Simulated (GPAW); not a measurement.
# TePb2S (P4/mmm) in GPAW: convergence with smearing width (eV)

Aim: find how far smearing width (eV) must go before the results for TePb2S settle, at r2SCAN. This setting moves, with any that are tied to it; all else stays.

All numbers are computed with GPAW 26.7.0; they aren't measurements. Logs are shortened: lines on timing, memory, paths and dates and some standing lists are left out, and cuts for length are marked. The log counts tension as positive stress, the text compression.

**1. Starting point**

Symmetry: P4/mmm, No. 123, tetragonal system. Conventional cell: a = 4.474 Å, b = 4.474 Å, c = 6.351 Å, α = 90.00°, β = 90.00°, γ = 90.00°. Around Pb (site symmetry 4/mmm) lie 4 S at 3.16 Å and 2 Te at 3.18 Å. Pb (site symmetry 4/mmm) has 4 Te at 3.16 Å and 2 S at 3.18 Å as nearest neighbours. Te (site symmetry 4/mmm) has 6 Pb at 3.16 to 3.18 Å as nearest neighbours. S (site symmetry 4/mmm) is surrounded by 6 Pb at 3.16 to 3.18 Å.

The cell comes from a database or a generator and needn't be the stable form of this composition.

**2. With smearing width (eV) 0.5**

run.py

```python
from ase.dft.bandgap import bandgap
from ase.io import read, write
from ase.units import GPa
from gpaw import GPAW, PW

atoms = read('TePb2S.xyz')

calc = GPAW(mode=PW(600),
            xc='MGGA_X_R2SCAN+MGGA_C_R2SCAN',
            kpts={'size': (5, 5, 3), 'gamma': True},
            occupations={'name': 'marzari-vanderbilt', 'width': 0.5},
            nbands=33,
            convergence={'density': 1e-05, 'energy': 1e-05},
            maxiter=100,
            txt='gpaw.txt')
atoms.calc = calc
energy = atoms.get_potential_energy()
forces = atoms.get_forces()
stress = atoms.get_stress()
calc.write('gs.gpw')
write('result.traj', atoms)
print(f'Energy: {energy:.6f} eV')
print('Forces (eV/A):')
print(forces.round(4))
print('Stress (GPa):', (stress / GPa).round(3))
print('Fermi level:', round(calc.get_fermi_level(), 4), 'eV')
print(f'Gap: {bandgap(calc)[0]:.4f} eV, direct: {bandgap(calc, direct=True)[0]:.4f} eV')
```

TePb2S.xyz

```xyz
4
Lattice="4.4744940000 0.0000000000 0.0000000000 0.0000000000 4.4744940000 0.0000000000 0.0000000000 0.0000000000 6.3508530000" Properties=species:S:1:pos:R:3 pbc="T T T"
Pb     2.2372470000      2.2372470000      3.1754265000
Pb     0.0000000000      0.0000000000      0.0000000000
Te     2.2372470000      2.2372470000      0.0000000000
S      0.0000000000      0.0000000000      3.1754265000
```

Potentials or basis: GPAW PAW data sets (gpaw-data 1.2.1), pw.

Run with:

```sh
$ OMP_NUM_THREADS=1 python run.py
```

Wall time 2.5 min (1 thread of Arm Neoverse V1, shared host); peak memory 0.4 GiB.

Results:

| Property | Result |
| --- | --- |
| Free energy | -69.4089 eV |
| Pressure | -1.5 GPa |
| Band gap on the k mesh | 1.38 eV, direct |

**3. With smearing width (eV) 0.3**

Edit run.py of step 2 so:

```diff
@@ -10,3 +10,3 @@
             kpts={'size': (5, 5, 3), 'gamma': True},
-            occupations={'name': 'marzari-vanderbilt', 'width': 0.5},
+            occupations={'name': 'marzari-vanderbilt', 'width': 0.3},
             nbands=33,
```

TePb2S.xyz is that of step 2.

Potentials or basis: GPAW PAW data sets (gpaw-data 1.2.1), pw.

Run with:

```sh
$ OMP_NUM_THREADS=1 python run.py
```

It took 2.5 min on 1 thread of Arm Neoverse V1, shared host; peak memory 0.4 GiB.

Results:

* Free energy: -69.4327 eV
* Pressure: -1.3 GPa
* Band gap on the k mesh: 1.35 eV, direct

**4. With smearing width (eV) 0.2**

Edit run.py of step 3 so:

```diff
@@ -10,3 +10,3 @@
             kpts={'size': (5, 5, 3), 'gamma': True},
-            occupations={'name': 'marzari-vanderbilt', 'width': 0.3},
+            occupations={'name': 'marzari-vanderbilt', 'width': 0.2},
             nbands=33,
```

TePb2S.xyz is that of step 3.

Run with:

```sh
$ OMP_NUM_THREADS=1 python run.py
```

It took 2.4 min on 1 thread of Arm Neoverse V1, shared host; peak memory 0.4 GiB.

It converged, with:

```
Free energy            : -69.4383 eV
Pressure               : -1.3 GPa
Band gap on the k mesh : 1.35 eV, direct
```

**5. With smearing width (eV) 0.15**

Edit run.py of step 4 so:

```diff
@@ -10,3 +10,3 @@
             kpts={'size': (5, 5, 3), 'gamma': True},
-            occupations={'name': 'marzari-vanderbilt', 'width': 0.2},
+            occupations={'name': 'marzari-vanderbilt', 'width': 0.15},
             nbands=33,
```

TePb2S.xyz is that of step 4.

Run with:

```sh
$ OMP_NUM_THREADS=1 python run.py
```

Wall time 2.4 min (1 thread of Arm Neoverse V1, shared host); peak memory 0.4 GiB.

It converged, with:

| Item | Value |
| --- | --- |
| Free energy | -69.4407 eV |
| Pressure | -1.3 GPa |
| Band gap on the k mesh | 1.35 eV, direct |

**6. With smearing width (eV) 0.1**

Edit run.py of step 5 so:

```diff
@@ -10,3 +10,3 @@
             kpts={'size': (5, 5, 3), 'gamma': True},
-            occupations={'name': 'marzari-vanderbilt', 'width': 0.15},
+            occupations={'name': 'marzari-vanderbilt', 'width': 0.1},
             nbands=33,
```

TePb2S.xyz is that of step 5.

Potentials or basis: GPAW PAW data sets (gpaw-data 1.2.1), pw.

Run with:

```sh
$ OMP_NUM_THREADS=1 python run.py
```

Run time: 2.4 min. Hardware: 1 thread of Arm Neoverse V1, shared host; peak memory 0.4 GiB.

The run converged. Its results:

* Free energy: -69.4432 eV
* Pressure: -1.3 GPa
* Band gap on the k mesh: 1.35 eV, direct

**7. With smearing width (eV) 0.05**

Edit run.py of step 6 so:

```diff
@@ -10,3 +10,3 @@
             kpts={'size': (5, 5, 3), 'gamma': True},
-            occupations={'name': 'marzari-vanderbilt', 'width': 0.1},
+            occupations={'name': 'marzari-vanderbilt', 'width': 0.05},
             nbands=33,
```

TePb2S.xyz is that of step 6.

Run with:

```sh
$ OMP_NUM_THREADS=1 python run.py
```

Run time: 2.4 min. Hardware: 1 thread of Arm Neoverse V1, shared host; peak memory 0.4 GiB.

Results (log left out):

* Free energy: -69.4454 eV
* Pressure: -1.3 GPa
* Band gap on the k mesh: 1.35 eV, direct

**8. With smearing width (eV) 0.025**

Edit run.py of step 7 so:

```diff
@@ -10,3 +10,3 @@
             kpts={'size': (5, 5, 3), 'gamma': True},
-            occupations={'name': 'marzari-vanderbilt', 'width': 0.05},
+            occupations={'name': 'marzari-vanderbilt', 'width': 0.025},
             nbands=33,
```

TePb2S.xyz is that of step 7.

Run with:

```sh
$ OMP_NUM_THREADS=1 python run.py
```

Run time: 2.4 min. Hardware: 1 thread of Arm Neoverse V1, shared host; peak memory 0.4 GiB.

The run converged. Its results:

| Quantity | Value |
| --- | --- |
| Free energy | -69.4459 eV |
| Pressure | -1.3 GPa |
| Band gap on the k mesh | 1.35 eV, direct |

**9. With smearing width (eV) 0.01**

Edit run.py of step 8 so:

```diff
@@ -10,3 +10,3 @@
             kpts={'size': (5, 5, 3), 'gamma': True},
-            occupations={'name': 'marzari-vanderbilt', 'width': 0.025},
+            occupations={'name': 'marzari-vanderbilt', 'width': 0.01},
             nbands=33,
```

TePb2S.xyz is that of step 8.

Potentials or basis: GPAW PAW data sets (gpaw-data 1.2.1), pw.

Run with:

```sh
$ OMP_NUM_THREADS=1 python run.py
```

gpaw.txt:

```text
__  _  _
 | _ |_)|_||  |
 |__||  | ||/\| - 26.7.0

Input parameters:
  mode=PW(ecut=600.0),
  convergence={'density': 1e-05, 'energy': 1e-05},
  kpts=MonkhorstPack(size=(5, 5, 3), gamma=True),
  maxiter=100,
  nbands=33,
  occupations=Occupations(name='marzari-vanderbilt', width=0.01),
  xc=XC(name='MGGA_X_R2SCAN+MGGA_C_R2SCAN')

Diagonalizing LCAO Hamiltonian
Converting LCAO to pw mode
    .----------.
   /|          |
  / |          |
 *  |          |
 |  |          |
 |  |          |
 |  |   Pb     |
 S  |          |
 |  .----------.
 | /    Te    /
 |/          /
 Pb---------*

Atoms  # Å, Bohr magnetons
|   | symbol |        x |        y |        z |    initial magnetic moments |
|---|--------|----------|----------|----------|-----------------------------|
| 0 |     Pb | 2.237247 | 2.237247 | 3.175426 | ( 0.0000,  0.0000,  0.0000) |
| 1 |     Pb | 0.000000 | 0.000000 | 0.000000 | ( 0.0000,  0.0000,  0.0000) |
| 2 |     Te | 2.237247 | 2.237247 | 0.000000 | ( 0.0000,  0.0000,  0.0000) |
| 3 |      S | 0.000000 | 0.000000 | 3.175426 | ( 0.0000,  0.0000,  0.0000) |

Unit cell  # Å
| periodic |        x |        y |        z |  lengths |    angles |
|----------|----------|----------|----------|----------|-----------|
|      yes | 4.474494 | 0.000000 | 0.000000 | 4.474494 | 90.000000 |
|      yes | 0.000000 | 4.474494 | 0.000000 | 4.474494 | 90.000000 |
|      yes | 0.000000 | 0.000000 | 6.350853 | 6.350853 | 90.000000 |

Number of symmetries: 16
Symmetry operations  # r_c * U_cc + t_c -> r_c
|    | kind |            matrix            |
|----|------|------------------------------|
|  0 |  E   |  1, 0, 0,  0, 1, 0,  0, 0, 1 |
|  1 |  σ   |  1, 0, 0,  0, 1, 0,  0, 0,-1 |
|  2 |  σ   |  1, 0, 0,  0,-1, 0,  0, 0, 1 |
|  3 |  C2  |  1, 0, 0,  0,-1, 0,  0, 0,-1 |
|  4 |  σ   |  0, 1, 0,  1, 0, 0,  0, 0, 1 |
|  5 |  C2  |  0, 1, 0,  1, 0, 0,  0, 0,-1 |
|  6 |  C4  |  0, 1, 0, -1, 0, 0,  0, 0, 1 |
|  7 |  S4  |  0, 1, 0, -1, 0, 0,  0, 0,-1 |
|  8 |  C4  |  0,-1, 0,  1, 0, 0,  0, 0, 1 |
|  9 |  S4  |  0,-1, 0,  1, 0, 0,  0, 0,-1 |
| 10 |  σ   |  0,-1, 0, -1, 0, 0,  0, 0, 1 |
| 11 |  C2  |  0,-1, 0, -1, 0, 0,  0, 0,-1 |
| 12 |  σ   | -1, 0, 0,  0, 1, 0,  0, 0, 1 |
| 13 |  C2  | -1, 0, 0,  0, 1, 0,  0, 0,-1 |
| 14 |  C2  | -1, 0, 0,  0,-1, 0,  0, 0, 1 |
| 15 |  i   | -1, 0, 0,  0,-1, 0,  0, 0,-1 |

BZ-sampling:
  Number of BZ points: 75
  Number of IBZ points: 12

  Monkhorst-Pack size: [5, 5, 3]
  Monkhorst-Pack shift: [0, 0, 0]

K-points  # in reciprocal-cell coordinates
|     |                                coordinates |     weight |
|-----|--------------------------------------------|------------|
|   0 | (  0.00000000,   0.00000000,   0.00000000) | 0.01333333 |
|   1 | (  0.00000000,   0.00000000,   0.33333333) | 0.02666667 |
|   2 | (  0.20000000,   0.00000000,   0.00000000) | 0.05333333 |
|   3 | (  0.20000000,   0.00000000,   0.33333333) | 0.10666667 |
|   4 | (  0.20000000,   0.20000000,   0.00000000) | 0.05333333 |
|   5 | (  0.20000000,   0.20000000,   0.33333333) | 0.10666667 |
|   6 | (  0.40000000,   0.00000000,   0.00000000) | 0.05333333 |
|   7 | (  0.40000000,   0.00000000,   0.33333333) | 0.10666667 |
|   8 | (  0.40000000,   0.20000000,   0.00000000) | 0.10666667 |
|   9 | (  0.40000000,   0.20000000,   0.33333333) | 0.21333333 |
| ... |                                            |            |
|  11 | (  0.40000000,   0.40000000,   0.33333333) | 0.10666667 |

Plane wave coefficients: 4260
Cutoff: 600.0 eV

Spin-components: 1 (collinear spins)
Bands:           33
Projectors:      22
Spin-degeneracy: 2
Datatype:        complex128

Parallelization:
  kpt:    1
  domain: 1
  band:   1

Density:
  Valence electrons: 40.0
  Components: 1
  Grid points: [27 27 36]
  Charge: 0.0  # |e|

Potential:
  Grid points: [27 27 36]

species:
  Pb:
    name:    Lead
    Z:       82.0
    valence: 14
    core:    68
    charge:  0.0  # [|e|]
    compensation charges:
      type: gauss
      rc: 0.38  # [Å]
      lmax: 2
    cutoffs:
      filter: 2.36  # [Å]
      core: 2.43  # [Å]
    projectors
    | kind |    occ | energy [eV] | rcut [Å] |
    |------|--------|-------------|----------|
    |   6s |  2.000 |     -11.969 |    1.259 |
    |   6p |  2.000 |      -3.506 |    1.275 |
    |   5d | 10.000 |     -21.211 |    1.217 |
    |    s |        |      15.243 |    1.259 |
    |    p |        |      23.705 |    1.275 |
    |    d |        |       6.001 |    1.217 |

    Using partial waves for Pb as LCAO basis

  Te:
    name:    Tellurium
    Z:       52.0
    valence: 6
    core:    46
    charge:  0.0  # [|e|]
    compensation charges:
      type: gauss
      rc: 0.36  # [Å]
      lmax: 2
    cutoffs:
      filter: 2.09  # [Å]
      core: 3.17  # [Å]
    projectors
    | kind |    occ | energy [eV] | rcut [Å] |
    |------|--------|-------------|----------|
    |   5s |  2.000 |     -15.089 |    1.180 |
    |   5p |  4.000 |      -5.955 |    1.196 |
    |    s |        |      12.123 |    1.180 |
    |    p |        |      21.256 |    1.196 |
    |    d |        |       0.000 |    1.238 |

    Using partial waves for Te as LCAO basis

  S:
    name:    Sulfur
    Z:       16.0
    valence: 6
    core:    10
    charge:  0.0  # [|e|]
    compensation charges:
      type: gauss
      rc: 0.24  # [Å]
      lmax: 2
    cutoffs:
      filter: 1.77  # [Å]
      core: 1.66  # [Å]
    projectors
    | kind |    occ | energy [eV] | rcut [Å] |
    |------|--------|-------------|----------|
    |   3s |  2.000 |     -17.254 |    0.974 |
    |   3p |  4.000 |      -7.008 |    0.979 |
    |    s |        |       9.957 |    0.974 |
    |    p |        |      20.203 |    0.979 |
    |    d |        |       0.000 |    0.900 |

    Using partial waves for S as LCAO basis

Reference energy: -1330197.230060  # eV

eigensolver:
  PPCG
  Converge bands: occupied
  niter=2

density mixing:
  MSR1-Mixer
  Pratt-step length: 0.05
  Maximum mixing coefficient: 0.75
  Old densities: 10
  SVD Regularization: 0.005
  Good broyden scale: 1.0
  Trust region scale: 1.0
  Backstep threshold: 4.0
  History deletion threshold: 6.0
  Fourier metric: weight=20.0, sigma=0.015

occupation numbers:
  Marzari-Vanderbilt:
    width: 0.0100  # eV

poisson solver:
  ecut: 4800.0  # eV

xc functional:
  name: MGGA_X_R2SCAN+MGGA_C_R2SCAN with 2 nearest neighbor stencil

convergence criteria:
- Maximum integral of absolute [dens]ity change: 1e-05 electrons / valence electron
- Maximum [total energy] change in last 3 cyles: 1e-05 eV / valence electron
- Maximum integral of absolute [eigenst]ate change: 4e-08 eV^2 / valence electron
maximum number of iterations: 100

SCF iterations
|iter     | |      energy | eigst |  dens |
|---------|-|-------------|-------|-------|
|iter:   1| |  -77.469242 | -0.01 |       |
|iter:   2| |  -69.840635 | -0.97 | -1.24 |
|iter:   3| |-6941410.221974 | +5.98 | -1.22 |
|iter:   4| |  -36.360578 | +1.70 | +2.16 |
|iter:   5| |  -69.659104 | +1.00 | -0.44 |
|iter:   6| |  -69.431054 | -0.79 | -1.40 |
|iter:   7| |  -69.418056 | -2.08 | -1.69 |
|iter:   8| |  -69.444720 | -2.76 | -1.99 |
|iter:   9| |  -69.460830 | -2.67 | -2.15 |
|iter:  10| |  -69.449453 | -3.35 | -2.03 |
|iter:  11| |  -69.446383 | -3.68 | -2.32 |
|iter:  12| |  -69.446275 | -4.72 | -2.88 |
|iter:  13| |  -69.446321c| -5.12 | -3.23 |
|iter:  14| |  -69.446326c| -6.42 | -3.97 |
|iter:  15| |  -69.446326c| -7.94c| -4.73 |
|iter:  16| |  -69.446326c| -8.12c| -5.37c|

Converged in 16 steps
Energy contributions relative to reference atoms: (reference = -1330197.230060)

Energy contributions:
  Kinetic:          41.449302
  Coulomb:         -42.331395
  Zero:             -0.118392
  External:          0.000000
  Xc:              -68.445842
  Entropy:           0.000000
  Spinorbit:         0.000000
  ----------------------------
  Free energy:     -69.446326
  Extrapolated:    -69.446326

dipole moment: (-33.214625, -33.214625, -53.756614)  # |e|*Ang

Fermi level: 4.997
Eigenvalues  # (at kpt = [0.000, 0.000, 0.000])
| band index |      eig [eV] | occ [0-2] |
|------------|---------------|-----------|
|          0 |       -12.428 |     2.000 |
|        ... |               |           |
|         12 |        -2.362 |     2.000 |
|         13 |        -0.761 |     2.000 |
|         14 |         0.486 |     2.000 |
|         15 |         2.127 |     2.000 |
|         16 |         2.127 |     2.000 |
|         17 |         3.408 |     2.000 |
|         18 |         3.408 |     2.000 |
|         19 |         3.438 |     2.000 |
|         20 |         9.024 |     0.000 |
|         21 |         9.386 |     0.000 |
|         22 |         9.595 |     0.000 |
|         23 |         9.595 |     0.000 |
|         24 |        10.775 |     0.000 |
|         25 |        10.775 |     0.000 |
|         26 |        11.568 |     0.000 |
|         27 |        11.799 |     0.000 |
|        ... |               |           |
|         32 |        14.067 |     0.000 |

Gap: 1.346 eV
Transition (v -> c):
  (s=0, k=7, n=19, [0.40, 0.00, 0.33]) -> (s=0, k=7, n=20, [0.40, 0.00, 0.33])
No difference between direct/indirect transitions

Forces  # eV/Ang
|        x |        y |       z |
|----------|----------|---------|
| -0.00000 | -0.00000 | 0.00000 |  # Pb   0
| -0.00000 | -0.00000 | 0.00000 |  # Pb   1
| -0.00000 |  0.00000 | 0.00000 |  # Te   2
|  0.00000 |  0.00000 | 0.00000 |  # S    3

Stress tensor  # eV/Ang^3
|        x |        y |        z |
|----------|----------|----------|
| 0.004644 | 0.000000 | 0.000000 |
| 0.000000 | 0.004644 | 0.000000 |
| 0.000000 | 0.000000 | 0.014197 |

# Writing to gs.gpw (mode='')
```

Run time: 2.4 min. Hardware: 1 thread of Arm Neoverse V1, shared host; peak memory 0.4 GiB.

Results:

```yaml
Free_energy: -69.4463 eV
Pressure: -1.3 GPa
Band_gap_on_the_k_mesh: 1.35 eV, direct
```

**10. Summary**

```tsv
smearing width (eV)	energy less the tightest run, at zero smearing (meV/atom)	pressure (GPa)	gap on the mesh (eV)	SCF cycles	CPU time (s)	peak memory (GiB)
0.5	9.36	-1.54	1.382	16	150	0.4
0.3	3.41	-1.28	1.348	16	150	0.4
0.2	2.02	-1.27	1.346	16	140	0.4
0.15	1.41	-1.27	1.346	16	140	0.4
0.1	0.78	-1.27	1.346	16	140	0.4
0.05	0.23	-1.26	1.346	16	140	0.4
0.025	0.11	-1.25	1.346	16	140	0.4
0.01	0.00	-1.25	1.346	16	140	0.4
```

Against the tightest run, the energy stays within 1 meV/atom from 0.1 on; the pressure stays within 0.1 GPa from 0.3 on; the gap on the mesh stays within 0.01 eV from 0.3 on. The tightest run that finished is the yardstick and may itself not be fully converged.

Caveats: this smearing can pin the Fermi level at a band edge; the PAW data sets were made with another functional, which shifts forces and pressure a little; spin-orbit coupling is left out, which as a rule narrows the gap of such compounds by several tenths of an eV; an odd mesh through Γ misses points on the zone boundary, where band edges often lie.
